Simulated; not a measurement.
# Ni3Hg (Pm-3m): scan of the energy under strain in Python

The task is a scan of the energy under strain, for Ni3Hg (Pm-3m).

Program: the Python package of the program. Level of theory: DFT PBE, plane waves, PAW. These are calculated values, not measurements.

### 1 Starting point

It takes space group Pm-3m (No. 221, cubic). Conventional cell: a = 3.745 Å, b = 3.745 Å, c = 3.745 Å, α = 90.00°, β = 90.00°, γ = 90.00°. Around Ni (site symmetry 4/mmm) lie 8 Ni at 2.65 Å and 4 Hg at 2.65 Å. Around Hg (site symmetry m-3m) lie 12 Ni at 2.65 Å.

No structure file is read: the coordinates are typed or built in the script.

### 2 Script

Input file strain.py:

```python
# -*- coding: utf-8 -*-
"""A rhombohedral strain scan of Ni3Hg."""

import dft as az
import numpy as np

VECTORS = np.array([
    [3.744911, 0.0, 0.0],
    [0.0, 3.744911, 0.0],
    [0.0, 0.0, 3.744911],
])
SITES = [
    ("Ni", [0.0, 0.5, 0.5], 2.0),
    ("Ni", [0.5, 0.0, 0.5], 2.0),
    ("Ni", [0.5, 0.5, 0.0], 2.0),
    ("Hg", [0.0, 0.0, 0.0], 0.0),
]


def make_crystal(cell):
    crystal = az.Crystal(lattice=az.Lattice.of(cell))
    for symbol, position, moment in SITES:
        crystal = crystal.atom(symbol, position, moment=moment or None)
    return crystal


def main():
    # clamped ions: the fractional positions stay as typed
    values = np.linspace(-0.02, 0.02, 7)
    energies = []
    for d in values:
        strain = d / 2 * (np.ones((3, 3)) - np.eye(3))
        cell = VECTORS @ (np.eye(3) + strain)
        setup = (
            make_crystal(cell).calculation()
            .functional("PBE")
            .occupations("fermi_dirac")
            .spin("collinear")
            .basis(520)
            .kpoints(9, 9, 9)
            .stress()
        )
        rep = setup.run(threads=1, pin="off").report
        energies.append(rep["free_energy_ev"] / len(SITES))
        s = rep["stress_gpa"]
        print(f"d = {d:+.4f}  stress xx yy zz xy (GPa, compression positive): {s[0][0]:8.3f} {s[1][1]:8.3f} {s[2][2]:8.3f} {s[0][1]:8.3f}")
    energies = np.array(energies)

    for value, e in zip(values, energies):
        print(f"strain {value:7.3f}   E - Emin = {1000 * (e - energies.min()):9.3f} meV/atom")
    curvature = 2 * np.polyfit(values, energies, 3)[1]
    volume = abs(np.linalg.det(VECTORS)) / len(SITES)
    print(f"d2E/dd2 over the volume: {curvature / volume * 160.21766:.1f} GPa")


if __name__ == "__main__":
    main()
```

### 3 The input behind the calls

The package turns the script's settings into the engine's input (first run):

```yaml
crystal:
  lattice:
    - [3.744911, -0.03744911, -0.03744911]
    - [-0.03744911, 3.744911, -0.03744911]
    - [-0.03744911, -0.03744911, 3.744911]
  atoms:
    - { symbol: Ni, position: [0.0, 0.5, 0.5], spin: 2.0 }
    - { symbol: Ni, position: [0.5, 0.0, 0.5], spin: 2.0 }
    - { symbol: Ni, position: [0.5, 0.5, 0.0], spin: 2.0 }
    - { symbol: Hg, position: [0.0, 0.0, 0.0] }
basis:
  ecutwfc: 520.0
kpoints:
  mp_grid:
    grid: [9, 9, 9]
hamiltonian:
  xc: pbe
magnetization:
  spin_polarized: true
scf:
  occupations:
    method: fermi_dirac
output:
  stress: true
```

### 4 The run

Command:

```console
$ python strain.py
```

Output:

```text
d = -0.0200  stress xx yy zz xy (GPa, compression positive):    1.316    1.316    1.316    1.540
d = -0.0133  stress xx yy zz xy (GPa, compression positive):    1.198    1.198    1.198    1.032
d = -0.0067  stress xx yy zz xy (GPa, compression positive):    1.127    1.127    1.127    0.519
d = +0.0000  stress xx yy zz xy (GPa, compression positive):    1.103    1.103    1.103    0.000
d = +0.0067  stress xx yy zz xy (GPa, compression positive):    1.127    1.127    1.127   -0.524
d = +0.0133  stress xx yy zz xy (GPa, compression positive):    1.199    1.199    1.199   -1.052
d = +0.0200  stress xx yy zz xy (GPa, compression positive):    1.319    1.319    1.319   -1.584
strain  -0.020   E - Emin =     3.862 meV/atom
strain  -0.013   E - Emin =     1.718 meV/atom
strain  -0.007   E - Emin =     0.431 meV/atom
strain   0.000   E - Emin =     0.000 meV/atom
strain   0.007   E - Emin =     0.431 meV/atom
strain   0.013   E - Emin =     1.725 meV/atom
strain   0.020   E - Emin =     3.883 meV/atom
d2E/dd2 over the volume: 236.2 GPa
```

Wall time 4.4 min (1 thread of Arm Neoverse V2, shared host); peak memory 0.75 GiB.

### 5 Inputs of later runs

The engine's inputs for some of the other runs:

Run 4, against run 1:

```diff
@@ -3,3 +3,3 @@
-    - [3.744911, -0.03744911, -0.03744911]
-    - [-0.03744911, 3.744911, -0.03744911]
-    - [-0.03744911, -0.03744911, 3.744911]
+    - [3.744911, 0.0, 0.0]
+    - [0.0, 3.744911, 0.0]
+    - [0.0, 0.0, 3.744911]
```

Run 6, against run 1:

```diff
@@ -3,3 +3,3 @@
-    - [3.744911, -0.03744911, -0.03744911]
-    - [-0.03744911, 3.744911, -0.03744911]
-    - [-0.03744911, -0.03744911, 3.744911]
+    - [3.744911, 0.02496607333333333, 0.02496607333333333]
+    - [0.02496607333333333, 3.744911, 0.02496607333333333]
+    - [0.02496607333333333, 0.02496607333333333, 3.744911]
```

Run 7, against run 1:

```diff
@@ -3,3 +3,3 @@
-    - [3.744911, -0.03744911, -0.03744911]
-    - [-0.03744911, 3.744911, -0.03744911]
-    - [-0.03744911, -0.03744911, 3.744911]
+    - [3.744911, 0.03744911, 0.03744911]
+    - [0.03744911, 3.744911, 0.03744911]
+    - [0.03744911, 0.03744911, 3.744911]
```

### 6 The engine's runs

One row for each of the 7 runs:

| run | strain | energy from run 4 (meV/atom) | pressure (GPa) | moment (μB/cell) | SCF cycles | CPU time (s) |
| --- | --- | --- | --- | --- | --- | --- |
| 1 | -0.020 | 3.86 | 1.32 | 1.00 | 13 | 41 |
| 2 | -0.013 | 1.72 | 1.20 | 1.00 | 13 | 42 |
| 3 | -0.007 | 0.43 | 1.13 | 1.01 | 13 | 41 |
| 4 | 0.000 | 0.00 | 1.10 | 1.01 | 13 | 17 |
| 5 | 0.007 | 0.43 | 1.13 | 1.01 | 13 | 41 |
| 6 | 0.013 | 1.72 | 1.20 | 1.00 | 13 | 41 |
| 7 | 0.020 | 3.88 | 1.32 | 1.00 | 13 | 42 |

Energies are free energies F = E - TS of the smeared occupations. 

### 7 Outcome

```
                  quantity          value
curvature under the strain      236.2 GPa
             runs compared              7
           range of energy  3.88 meV/atom
      lowest point, strain          0.000
```

Against the unstrained cell the energy per atom changes by +3.86 meV at one end of the scan and +3.88 meV at the other, and its second derivative over the volume is 236.2 GPa. Other magnetic orders than the one started from may lie lower. The curvature belongs to this strain pattern and to the cell's stress; it equals a single elastic constant only for simple patterns. In a metal a curvature from energy changes of a few meV or less hangs on mesh and smearing, in size and even in sign. Spin-orbit coupling, which matters for elements this heavy, is left out. The structure comes from a database of computed cells and needn't be a stable or known phase. The ions keep their fractional positions (clamped ions).
